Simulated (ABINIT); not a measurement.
The system is InPt.

```xyz
2
Lattice="1.5824 0.9136 4.3286 -1.5824 0.9136 4.3286 0.0000 -1.8272 4.3286" Properties=species:S:1:pos:R:3 pbc="T T T"
Pt    0.0000    0.0000    0.0000
In    0.0000    0.0000    6.4930
```

The cell comes from a database or a generator and needn't be the stable form of this composition.

Base run:

- Program: ABINIT 10.8.3 (patched build)
- Functional: PBE
- Potentials or basis: JTH PAW PBE v2.0 sp
- Cutoff: 599 eV
- k mesh: 8 × 8 × 8
- Occupations: fermi-dirac, width 0.05 eV
- Spin: no spin polarisation

Its results: band gap on the k mesh none (metal or under the smearing width); pressure 1.2 GPa.

The run is repeated on the same cell with these changes: potentials or basis from JTH PAW PBE v2.0 sp to JTH PAW PBE v2.0; valence electrons from 13 to 23. What comes out?

Band gap on the k mesh none (metal or under the smearing width); pressure -0.4 GPa.

Caveats: spin-orbit coupling is left out, which moves the levels of the heavy elements; this set keeps more shells in the core, which shifts pressures and gaps (some runs); the atomic spheres overlap (some runs).

Cost: of two timed runs behind this (PBE band structure; inputs of 2 atoms), the shorter took 83 s of wall time and the longer 2.1 min, on one thread of Arm Neoverse V2. Launch command: `abinit run.abi > log 2>&1`. The hosts were shared with other jobs, which can slow a run.
